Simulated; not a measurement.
**AlAsH2 (triplet): PBE, r2SCAN, PBE0, B3LYP, wB97M-V, B2PLYP over vertical spin and charge gaps, cc-pVTZ**

How well do these functionals follow the top wave-function level for AlAsH2 (triplet) over vertical spin and charge gaps?

Computed with an electronic-structure code, Gaussian basis. Level: cc-pVTZ, all electrons in the functionals, frozen cores in the correlation of double hybrids and RPA.

To be run: PBE, r2SCAN, PBE0, B3LYP, wB97M-V, B2PLYP, at charge 0, triplet; charge 0, singlet; charge 0, quintet; charge 1, doublet; charge 1, quartet.

14 further runs of the same task are left out: 8 for a known fault of the program, 6 set aside as unsound or not needed.

## Step 1: The system

The geometry is a PBE0/def2-TZVP stationary point (not a proven minimum). No spin-orbit coupling is included. The filled d shell of As may be among the frozen orbitals whatever the setting's name suggests; the logs give the count.

4 atoms, charge 0, spin multiplicity 3.

Atoms are counted from 1 here; the program's logs count them from 0.

Bond lengths: Al1–As2 2.466 Å, Al1–H3 1.609 Å, As2–H4 1.527 Å. Angles: As2–Al1–H3 114.8°, Al1–As2–H4 93.0°.

No dispersion term is added; wB97M-V holds VV10 nonlocal correlation. B3LYP takes the VWN-RPA correlation.

The geometry shown and the zero of energy belong to the point charge 0, triplet. The yardstick, UCCSDT(Q), and other wave-function levels (R restricted, U unrestricted, valence and pair active spaces) come from earlier runs.

## Step 2: PBE, charge 0, triplet

Contents of in.yaml:

```yaml
crystal:
  periodic: [false, false, false]
  atoms:
    - {symbol: Al, position_ang: [0.000000, -0.143301, 1.790435]}
    - {symbol: As, position_ang: [0.000000, 0.054308, -0.667817]}
    - {symbol: H, position_ang: [0.000000, 1.258720, 2.580257]}
    - {symbol: H, position_ang: [0.000000, -1.459507, -0.868621]}
basis:
  gaussian: {orbitals: cc-pVTZ}
magnetization: {spin_polarized: true, initial_magnetization: 2}
hamiltonian: {xc: {name: PBE}}
output: {orbitals: {seedname: orbitals}}
```

Run with:

```bash
$ dft run in.yaml --threads 2 --pin off --events-out ev --progress --plain --max-ram 24576MiB --backend cuda --devices 0, --max-vram 18GiB
```

What it wrote, shortened:

```text
Functional definition: PBE
  name "PBE"
  cite "Perdew, Burke & Ernzerhof, Phys. Rev. Lett. 77, 3865 (1996) doi:10.1103/PhysRevLett.77.3865"
  parent pbe
[...]
764 factors; their error is unknown
[...]
mean field -67457.44314868 eV, -2479.0153114167 hartree, gradient 5.8e-5 eV, S^2 2.003990; 3 other end points of the search recorded, 0 dependent functions left out
reference -67457.44318698 eV, -2479.0153128244 hartree; 25, 23 occupied and 80, 82 virtual orbitals, 764 factors
Total energy: -67457.44318698 eV, -2479.0153128244 hartree
```

Wall time 8 s (1 × H100 (card shared with other runs) with 2 threads of AMD EPYC 7R13, shared host); peak host memory 0.77 GiB.

From the report: ⟨S²⟩ of the determinant 2.004 (pure triplet: 2.00).

## Step 3: PBE, charge 0, singlet

Changes to in.yaml since step 2:

```diff
@@ -9,3 +9,3 @@
   gaussian: {orbitals: cc-pVTZ}
-magnetization: {spin_polarized: true, initial_magnetization: 2}
+magnetization: {spin_polarized: true, initial_magnetization: 0}
 hamiltonian: {xc: {name: PBE}}
```

Run with:

```bash
$ dft run in.yaml --threads 1 --pin off --events-out ev --progress --plain --max-ram 4096MiB --backend cpu
```

What it wrote, shortened:

```text
Functional definition: PBE
  name "PBE"
  cite "Perdew, Burke & Ernzerhof, Phys. Rev. Lett. 77, 3865 (1996) doi:10.1103/PhysRevLett.77.3865"
  parent pbe
[...]
764 factors; their error is unknown
[...]
mean field -67457.58578605 eV, -2479.0205532435 hartree, gradient 4.8e-6 eV, S^2 0.385965; 13 other end points of the search recorded, 0 dependent functions left out
reference -67457.58582142 eV, -2479.0205545432 hartree; 24, 24 occupied and 81, 81 virtual orbitals, 764 factors
Total energy: -67457.58582142 eV, -2479.0205545432 hartree
```

It took 15 s on 1 thread of AMD EPYC 7R13, shared host.

From the report: ⟨S²⟩ of the determinant 0.386 (pure singlet: 0.00).

From charge 0, triplet: -3.3 kcal/mol.

## Step 4: PBE, charge 0, quintet

Changes to in.yaml since step 3:

```diff
@@ -9,3 +9,3 @@
   gaussian: {orbitals: cc-pVTZ}
-magnetization: {spin_polarized: true, initial_magnetization: 0}
+magnetization: {spin_polarized: true, initial_magnetization: 4}
 hamiltonian: {xc: {name: PBE}}
```

Run with:

```bash
$ dft run in.yaml --threads 2 --pin off --events-out ev --progress --plain --max-ram 24576MiB --backend cuda --devices 0, --max-vram 18GiB
```

What it wrote, shortened:

```text
Functional definition: PBE
  name "PBE"
  cite "Perdew, Burke & Ernzerhof, Phys. Rev. Lett. 77, 3865 (1996) doi:10.1103/PhysRevLett.77.3865"
  parent pbe
[...]
764 factors; their error is unknown
[...]
mean field -67453.89004007 eV, -2478.8847370838 hartree, gradient 2.4e-5 eV, S^2 6.005308; 3 other end points of the search recorded, 0 dependent functions left out
reference -67453.89008121 eV, -2478.8847385957 hartree; 26, 22 occupied and 79, 83 virtual orbitals, 764 factors
Total energy: -67453.89008121 eV, -2478.8847385957 hartree
```

Wall time 8.5 s (1 × H100 (card shared with other runs) with 2 threads of AMD EPYC 7R13, shared host); peak host memory 0.77 GiB.

From the report: ⟨S²⟩ of the determinant 6.005 (pure quintet: 6.00).

From charge 0, triplet: +81.9 kcal/mol.

## Step 5: PBE, charge 1, doublet

Changes to in.yaml since step 4:

```diff
@@ -9,3 +9,4 @@
   gaussian: {orbitals: cc-pVTZ}
-magnetization: {spin_polarized: true, initial_magnetization: 4}
+total_charge: 1
+magnetization: {spin_polarized: true, initial_magnetization: 1}
 hamiltonian: {xc: {name: PBE}}
```

The command is unchanged.

What it wrote, shortened:

```text
Functional definition: PBE
  name "PBE"
  cite "Perdew, Burke & Ernzerhof, Phys. Rev. Lett. 77, 3865 (1996) doi:10.1103/PhysRevLett.77.3865"
  parent pbe
[...]
764 factors; their error is unknown
[...]
mean field -67450.09811532 eV, -2478.7453864195 hartree, gradient 4.8e-5 eV, S^2 0.760156; 5 other end points of the search recorded, 0 dependent functions left out
reference -67450.09815495 eV, -2478.7453878758 hartree; 24, 23 occupied and 81, 82 virtual orbitals, 764 factors
Total energy: -67450.09815495 eV, -2478.7453878758 hartree
```

Wall time 8.5 s (1 × H100 (card shared with other runs) with 2 threads of AMD EPYC 7R13, shared host); peak host memory 0.77 GiB.

From the report: ⟨S²⟩ of the determinant 0.760 (pure doublet: 0.75).

From charge 0, triplet: +169.4 kcal/mol.

## Step 6: PBE, charge 1, quartet

Changes to in.yaml since step 5:

```diff
@@ -10,3 +10,3 @@
 total_charge: 1
-magnetization: {spin_polarized: true, initial_magnetization: 1}
+magnetization: {spin_polarized: true, initial_magnetization: 3}
 hamiltonian: {xc: {name: PBE}}
```

The command is unchanged.

What it wrote, shortened:

```text
Functional definition: PBE
  name "PBE"
  cite "Perdew, Burke & Ernzerhof, Phys. Rev. Lett. 77, 3865 (1996) doi:10.1103/PhysRevLett.77.3865"
  parent pbe
[...]
764 factors; their error is unknown
[...]
mean field -67448.31239180 eV, -2478.6797622905 hartree, gradient 3.2e-5 eV, S^2 3.756927; 0 other end points of the search recorded, 0 dependent functions left out
reference -67448.31243329 eV, -2478.6797638152 hartree; 25, 22 occupied and 80, 83 virtual orbitals, 764 factors
Total energy: -67448.31243329 eV, -2478.6797638152 hartree
```

It took 6.5 s on 1 × H100 (card shared with other runs) with 2 threads of AMD EPYC 7R13, shared host; peak host memory 0.77 GiB.

From the report: ⟨S²⟩ of the determinant 3.757 (pure quartet: 3.75).

From charge 0, triplet: +210.6 kcal/mol.

## Step 7: r2SCAN, charge 0, triplet

Changes to in.yaml since step 6:

```diff
@@ -9,5 +9,4 @@
   gaussian: {orbitals: cc-pVTZ}
-total_charge: 1
-magnetization: {spin_polarized: true, initial_magnetization: 3}
-hamiltonian: {xc: {name: PBE}}
-output: {orbitals: {seedname: orbitals}}
+magnetization: {spin_polarized: true, initial_magnetization: 2}
+hamiltonian: {xc: {name: r2SCAN}}
+output: {forces: true}
```

The command is unchanged.

What it wrote:

```text
Functional definition: r2SCAN
  name "r2SCAN"
  cite "Furness, Kaplan, Ning, Perdew & Sun, J. Phys. Chem. Lett. 11, 8208 (2020) doi:10.1021/acs.jpclett.0c02405"
  cite "Furness, Kaplan, Ning, Perdew & Sun, J. Phys. Chem. Lett. 11, 9248 (2020) doi:10.1021/acs.jpclett.0c03077"
  parent r2scan
  parameter k0 = 0.174
  parameter k1 = 0.065
  parameter a1 = 4.9479
  exchange = r2scan_x(k0 = k0, k1 = k1, a1 = a1)
  correlation = r2scan_c
764 factors; their error is unknown
mean field evaluation 1: about -67468.6278 eV, gradient 1.0e1 eV
mean field evaluation 2: about -67469.0939 eV, gradient 6.2e0 eV
mean field evaluation 4: about -67469.4676 eV, gradient 5.3e-1 eV
mean field evaluation 8: about -67469.4558 eV, gradient 9.7e-2 eV
mean field evaluation 16: about -67469.4558 eV, gradient 2.4e-5 eV
mean field -67469.45581564 eV, -2479.4567687850 hartree, gradient 2.4e-5 eV, S^2 2.008676; 1 other end points of the search recorded, 0 dependent functions left out
the calculation of the forces begins
reference -67469.45583065 eV, -2479.4567693368 hartree; 25, 23 occupied and 80, 82 virtual orbitals, 764 factors
Total energy: -67469.45583065 eV, -2479.4567693368 hartree
Atom 0 at     0.000000    -0.143301     1.790435 Å, force    -0.000000    -0.014480     0.026414 eV/Å
Atom 1 at     0.000000     0.054308    -0.667817 Å, force    -0.000000    -0.038268    -0.031584 eV/Å
Atom 2 at     0.000000     1.258720     2.580257 Å, force     0.000000     0.013662     0.005143 eV/Å
Atom 3 at     0.000000    -1.459507    -0.868621 Å, force     0.000000     0.039086     0.000027 eV/Å
Dipole moment:     0.000000    -0.136920     0.059692 e Å
```

Wall time 7 s (1 × H100 (card shared with other runs) with 2 threads of AMD EPYC 7R13, shared host); peak host memory 0.79 GiB.

From the report: ⟨S²⟩ of the determinant 2.009 (pure triplet: 2.00).

## Step 8: r2SCAN, charge 0, singlet

Changes to in.yaml since step 7:

```diff
@@ -9,4 +9,3 @@
   gaussian: {orbitals: cc-pVTZ}
-magnetization: {spin_polarized: true, initial_magnetization: 2}
+magnetization: {spin_polarized: true, initial_magnetization: 0}
 hamiltonian: {xc: {name: r2SCAN}}
-output: {forces: true}
```

Run with:

```bash
$ dft run in.yaml --threads 1 --pin off --events-out ev --progress --plain --max-ram 4096MiB --backend cpu
```

What it wrote, shortened:

```text
Functional definition: r2SCAN
  name "r2SCAN"
  cite "Furness, Kaplan, Ning, Perdew & Sun, J. Phys. Chem. Lett. 11, 8208 (2020) doi:10.1021/acs.jpclett.0c02405"
  cite "Furness, Kaplan, Ning, Perdew & Sun, J. Phys. Chem. Lett. 11, 9248 (2020) doi:10.1021/acs.jpclett.0c03077"
  parent r2scan
[...]
764 factors; their error is unknown
[...]
mean field -67469.44168520 eV, -2479.4562495010 hartree, gradient 9.4e-6 eV, S^2 0.733338; 12 other end points of the search recorded, 0 dependent functions left out
reference -67469.44169999 eV, -2479.4562500444 hartree; 24, 24 occupied and 81, 81 virtual orbitals, 764 factors
Total energy: -67469.44169999 eV, -2479.4562500444 hartree
```

It took 49 s on 1 thread of AMD EPYC 7R13, shared host; peak memory 0.28 GiB.

From the report: ⟨S²⟩ of the determinant 0.733 (pure singlet: 0.00). The determinant is far from a pure spin state, so its energy mixes those of several spin states (harmless only where they are near-degenerate, as at dissociation).

From charge 0, triplet: +0.3 kcal/mol.

## Step 9: r2SCAN, charge 0, quintet

Changes to in.yaml since step 8:

```diff
@@ -9,3 +9,3 @@
   gaussian: {orbitals: cc-pVTZ}
-magnetization: {spin_polarized: true, initial_magnetization: 0}
+magnetization: {spin_polarized: true, initial_magnetization: 4}
 hamiltonian: {xc: {name: r2SCAN}}
```

Run with:

```bash
$ dft run in.yaml --threads 2 --pin off --events-out ev --progress --plain --max-ram 24576MiB --backend cuda --devices 0, --max-vram 18GiB
```

What it wrote, shortened:

```text
Functional definition: r2SCAN
  name "r2SCAN"
  cite "Furness, Kaplan, Ning, Perdew & Sun, J. Phys. Chem. Lett. 11, 8208 (2020) doi:10.1021/acs.jpclett.0c02405"
  cite "Furness, Kaplan, Ning, Perdew & Sun, J. Phys. Chem. Lett. 11, 9248 (2020) doi:10.1021/acs.jpclett.0c03077"
  parent r2scan
[...]
764 factors; their error is unknown
[...]
mean field -67465.93604860 eV, -2479.3274197321 hartree, gradient 2.4e-5 eV, S^2 6.010571; 0 other end points of the search recorded, 0 dependent functions left out
reference -67465.93606407 eV, -2479.3274203006 hartree; 26, 22 occupied and 79, 83 virtual orbitals, 764 factors
Total energy: -67465.93606407 eV, -2479.3274203006 hartree
```

Wall time 11 s (1 × H100 (card shared with other runs) with 2 threads of AMD EPYC 7R13, shared host); peak host memory 0.79 GiB.

From the report: ⟨S²⟩ of the determinant 6.011 (pure quintet: 6.00).

From charge 0, triplet: +81.2 kcal/mol.

## Step 10: r2SCAN, charge 1, doublet

Changes to in.yaml since step 9:

```diff
@@ -9,3 +9,4 @@
   gaussian: {orbitals: cc-pVTZ}
-magnetization: {spin_polarized: true, initial_magnetization: 4}
+total_charge: 1
+magnetization: {spin_polarized: true, initial_magnetization: 1}
 hamiltonian: {xc: {name: r2SCAN}}
```

Launched as before.

What it wrote, shortened:

```text
Functional definition: r2SCAN
  name "r2SCAN"
  cite "Furness, Kaplan, Ning, Perdew & Sun, J. Phys. Chem. Lett. 11, 8208 (2020) doi:10.1021/acs.jpclett.0c02405"
  cite "Furness, Kaplan, Ning, Perdew & Sun, J. Phys. Chem. Lett. 11, 9248 (2020) doi:10.1021/acs.jpclett.0c03077"
  parent r2scan
[...]
764 factors; their error is unknown
[...]
mean field -67461.93562459 eV, -2479.1804068612 hartree, gradient 2.6e-5 eV, S^2 0.772505; 2 other end points of the search recorded, 0 dependent functions left out
reference -67461.93564073 eV, -2479.1804074543 hartree; 24, 23 occupied and 81, 82 virtual orbitals, 764 factors
Total energy: -67461.93564073 eV, -2479.1804074543 hartree
```

Wall time 6.5 s (1 × H100 (card shared with other runs) with 2 threads of AMD EPYC 7R13, shared host); peak host memory 0.79 GiB.

From the report: ⟨S²⟩ of the determinant 0.773 (pure doublet: 0.75).

From charge 0, triplet: +173.4 kcal/mol.

## Step 11: r2SCAN, charge 1, quartet

Changes to in.yaml since step 10:

```diff
@@ -10,3 +10,4 @@
 total_charge: 1
-magnetization: {spin_polarized: true, initial_magnetization: 1}
+magnetization: {spin_polarized: true, initial_magnetization: 3}
 hamiltonian: {xc: {name: r2SCAN}}
+output: {forces: true}
```

Same command.

What it wrote:

```text
Functional definition: r2SCAN
  name "r2SCAN"
  cite "Furness, Kaplan, Ning, Perdew & Sun, J. Phys. Chem. Lett. 11, 8208 (2020) doi:10.1021/acs.jpclett.0c02405"
  cite "Furness, Kaplan, Ning, Perdew & Sun, J. Phys. Chem. Lett. 11, 9248 (2020) doi:10.1021/acs.jpclett.0c03077"
  parent r2scan
  parameter k0 = 0.174
  parameter k1 = 0.065
  parameter a1 = 4.9479
  exchange = r2scan_x(k0 = k0, k1 = k1, a1 = a1)
  correlation = r2scan_c
764 factors; their error is unknown
mean field evaluation 1: about -67459.1776 eV, gradient 1.2e1 eV
mean field evaluation 2: about -67459.7932 eV, gradient 9.1e0 eV
mean field evaluation 4: about -67460.2845 eV, gradient 1.0e0 eV
mean field evaluation 8: about -67460.2826 eV, gradient 3.4e-2 eV
mean field evaluation 16: about -67460.2826 eV, gradient 8.7e-5 eV
mean field -67460.28260931 eV, -2479.1196596704 hartree, gradient 8.7e-5 eV, S^2 3.764794; 0 other end points of the search recorded, 0 dependent functions left out
the calculation of the forces begins
reference -67460.28262526 eV, -2479.1196602563 hartree; 25, 22 occupied and 80, 83 virtual orbitals, 764 factors
Total energy: -67460.28262526 eV, -2479.1196602563 hartree
Atom 0 at     0.000000    -0.143301     1.790435 Å, force    -0.000000    -0.598752     1.520884 eV/Å
Atom 1 at     0.000000     0.054308    -0.667817 Å, force    -0.000000     0.149124    -1.145411 eV/Å
Atom 2 at     0.000000     1.258720     2.580257 Å, force     0.000000     0.351395    -0.227393 eV/Å
Atom 3 at     0.000000    -1.459507    -0.868621 Å, force     0.000000     0.098234    -0.148080 eV/Å
Dipole moment:     0.000000    -0.102994     0.533281 e Å
```

It took 6 s on 1 × H100 (card shared with other runs) with 2 threads of AMD EPYC 7R13, shared host; peak host memory 0.79 GiB.

From the report: ⟨S²⟩ of the determinant 3.765 (pure quartet: 3.75).

From charge 0, triplet: +211.5 kcal/mol.

## Step 12: PBE0, charge 0, triplet

Changes to in.yaml since step 11:

```diff
@@ -9,5 +9,4 @@
   gaussian: {orbitals: cc-pVTZ}
-total_charge: 1
-magnetization: {spin_polarized: true, initial_magnetization: 3}
-hamiltonian: {xc: {name: r2SCAN}}
-output: {forces: true}
+magnetization: {spin_polarized: true, initial_magnetization: 2}
+hamiltonian: {xc: {name: PBE0}}
+output: {forces: true, orbitals: {seedname: orbitals}}
```

Same command.

What it wrote, shortened:

```text
Functional definition: PBE0
  name "PBE0"
  cite "Adamo & Barone, J. Chem. Phys. 110, 6158 (1999) doi:10.1063/1.478522"
  cite "Perdew, Burke & Ernzerhof, Phys. Rev. Lett. 77, 3865 (1996) doi:10.1103/PhysRevLett.77.3865"
  parent pbe
[...]
829 factors; their error is unknown
[...]
mean field -67459.91812173 eV, -2479.1062649988 hartree, gradient 5.7e-5 eV, S^2 2.006645; 1 other end points of the search recorded, 0 dependent functions left out
[...]
Total energy: -67459.91815065 eV, -2479.1062660615 hartree
Atom 0 at     0.000000    -0.143301     1.790435 Å, force     0.000000    -0.027727     0.010183 eV/Å
Atom 1 at     0.000000     0.054308    -0.667817 Å, force    -0.000000    -0.007475    -0.030736 eV/Å
Atom 2 at     0.000000     1.258720     2.580257 Å, force    -0.000000     0.030760     0.023538 eV/Å
Atom 3 at     0.000000    -1.459507    -0.868621 Å, force    -0.000000     0.004441    -0.002985 eV/Å
Dipole moment:     0.000000    -0.132250     0.060647 e Å
```

Wall time 6.5 s (1 × H100 (card shared with other runs) with 2 threads of AMD EPYC 7R13, shared host); peak host memory 0.8 GiB.

From the report: ⟨S²⟩ of the determinant 2.007 (pure triplet: 2.00).

## Step 13: PBE0, charge 0, singlet

Changes to in.yaml since step 12:

```diff
@@ -9,4 +9,4 @@
   gaussian: {orbitals: cc-pVTZ}
-magnetization: {spin_polarized: true, initial_magnetization: 2}
+magnetization: {spin_polarized: true, initial_magnetization: 0}
 hamiltonian: {xc: {name: PBE0}}
-output: {forces: true, orbitals: {seedname: orbitals}}
+output: {orbitals: {seedname: orbitals}}
```

Run with:

```bash
$ dft run in.yaml --threads 1 --pin off --events-out ev --progress --plain --max-ram 4096MiB --backend cpu
```

What it wrote, shortened:

```text
Functional definition: PBE0
  name "PBE0"
  cite "Adamo & Barone, J. Chem. Phys. 110, 6158 (1999) doi:10.1063/1.478522"
  cite "Perdew, Burke & Ernzerhof, Phys. Rev. Lett. 77, 3865 (1996) doi:10.1103/PhysRevLett.77.3865"
  parent pbe
[...]
829 factors; their error is unknown
[...]
mean field -67459.87003499 eV, -2479.1044978435 hartree, gradient 8.0e-6 eV, S^2 0.842491; 9 other end points of the search recorded, 0 dependent functions left out
reference -67459.87006265 eV, -2479.1044988601 hartree; 24, 24 occupied and 81, 81 virtual orbitals, 829 factors
Total energy: -67459.87006265 eV, -2479.1044988601 hartree
```

Run time: 32 s. Hardware: 1 thread of AMD EPYC 7R13, shared host; peak memory 0.35 GiB.

From the report: ⟨S²⟩ of the determinant 0.842 (pure singlet: 0.00). The determinant is far from a pure spin state, so its energy mixes those of several spin states (harmless only where they are near-degenerate, as at dissociation).

From charge 0, triplet: +1.1 kcal/mol.

(Continued in part 2 of 3.)
